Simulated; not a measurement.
**TiBr: a trial structure relaxed**

The task: take a trial cell of TiBr to zero force and stress.

Program: an electronic-structure code. Level of theory: DFT PBE, scalar-relativistic, plane waves, PAW. These are calculated values, not measurements.

## Step 1: The structure to begin with

It takes space group Fm-3m (No. 225, cubic). Conventional cell: a = 5.398 Å, b = 5.398 Å, c = 5.398 Å, α = 90.00°, β = 90.00°, γ = 90.00°. Ti (site symmetry m-3m) has 6 Br at 2.70 Å in its first shell of neighbours. Br (site symmetry m-3m) is surrounded by 6 Ti at 2.70 Å.

Coordinates:

```cif
data_structure
_symmetry_space_group_name_H-M 'P 1'
_symmetry_Int_Tables_number 1
_cell_length_a 3.8169
_cell_length_b 3.8169
_cell_length_c 3.8169
_cell_angle_alpha 60.000
_cell_angle_beta 60.000
_cell_angle_gamma 60.000
_cell_volume 39.32
loop_
_atom_site_label
_atom_site_type_symbol
_atom_site_fract_x
_atom_site_fract_y
_atom_site_fract_z
_atom_site_occupancy
Ti1 Ti 0.00000 0.00000 0.00000 1
Br1 Br 0.50000 0.50000 0.50000 1
```

Recipe of the guess: species swapped into a database cell of MgO (Fm-3m, No. 225), with Ti on the Mg sites and Br on the O sites. Lengths come from tabulated atomic sizes and are only a guess.

## Step 2: The guess as it stands, on a coarse mesh

The input, input.yaml:

```yaml
crystal:
  lattice:
    - [0.0, 2.69894832, 2.69894832]
    - [2.69894832, 0.0, 2.69894832]
    - [2.69894832, 2.69894832, 0.0]
  atoms:
    - { symbol: Ti, position: [0.0, 0.0, 0.0], spin: 1.0 }
    - { symbol: Br, position: [0.5, 0.5, 0.5] }
basis:
  ecutwfc: 420
kpoints:
  mp_grid: { grid: [6, 6, 6] }
hamiltonian:
  xc: pbe
scf:
  occupations: { method: gaussian, width: 0.1 }
  lower_state_search: "off"
output:
  forces: true
  stress: true
  eigenvalues: true
  populations: true
magnetization:
  spin_polarized: true
```

On the command line:

```
dft run input.yaml --threads 1 --pin off --max-ram 2560MiB --backend cpu --events-out ev --progress --plain --runs-dir out
```

The program printed, shortened:

```text
Warning: RAYON_NUM_THREADS=1 ignored (pool sized by the plan → 1); use --threads N
[...]
Pseudopotentials: kind: paw
Pseudopotential: Ti, paw, valence charge 12, recommended cutoff 420 eV (normal), Ti.paw
Pseudopotential: Br, paw, valence charge 7, recommended cutoff 420 eV (normal), Br.paw
Functional definition: PBE
[...]
Crystal: 2 atoms, lattice volume = 39.320 Å³
Basis set: ecut = 420 eV, 749 PW (Γ), exchange–correlation on 54×54×54 points (8 copies of the dense FFT grid, shifted against one another)
Bands: 14, of which v1, the nominal top of the filled ones, is band 10 counted from 1 (9 counted from 0)
Symmetry: 48 space group operations
Space group: Fm-3m (ITA 225), of the structure as read, at distance tolerance 3.4e-5 Å
[...]
Fermi energy:    12.412922 eV
[...]
--- Forces (eV/Å), atoms counted from 1 ---
  atom   1  Ti     0.00000000    -0.00000000    -0.00000000
  atom   2  Br     0.00000000    -0.00000000     0.00000000
[...]
--- Stress (GPa, compression-positive) ---
       -0.343947       0.000000       0.000000
        0.000000      -0.343947      -0.000000
       -0.000000       0.000000      -0.343947
  P = ⅓ Tr σ = -0.3439 GPa (-3.439 kbar)
--- Band table (eV; the first three rows and the last of 32) ---
  k-point 0 ↑: bands = ["-45.4550", "-21.7910", "-21.7910", "-21.7910", "-6.7860", "6.9848", "6.9848", "6.9848", "11.1132", "11.1132", "11.1132", "11.4630", "11.4630", "11.7310", "19.8209", "20.8430", "20.8430", "20.8430"]
[...]
--- Löwdin populations: 2 sites ---
  site symbol       q [e]    m [muB]
     0     Ti     11.7503     1.1750
     1     Br      6.9988    -0.0064
  spilling = 0.013206 (of n_electrons = 19.000000)
```

It took 11 s on 1 thread of Arm Neoverse V2, shared host; peak memory 0.32 GiB.

By site:

```csv
atom,moment in the atom's sphere (μB),Löwdin electrons
Ti1,0.92,11.75
Br2,0.02,7.00
```

The Löwdin counts miss 0.25 of the 19 electrons, which the atomic orbitals do not span, so they are no charges.

The probe gives pressure -0.3 GPa, largest force 0.00 eV/Å, gap on this mesh none (metal). The coarse relaxation is skipped.

(Part 1 of 3 ends here.)
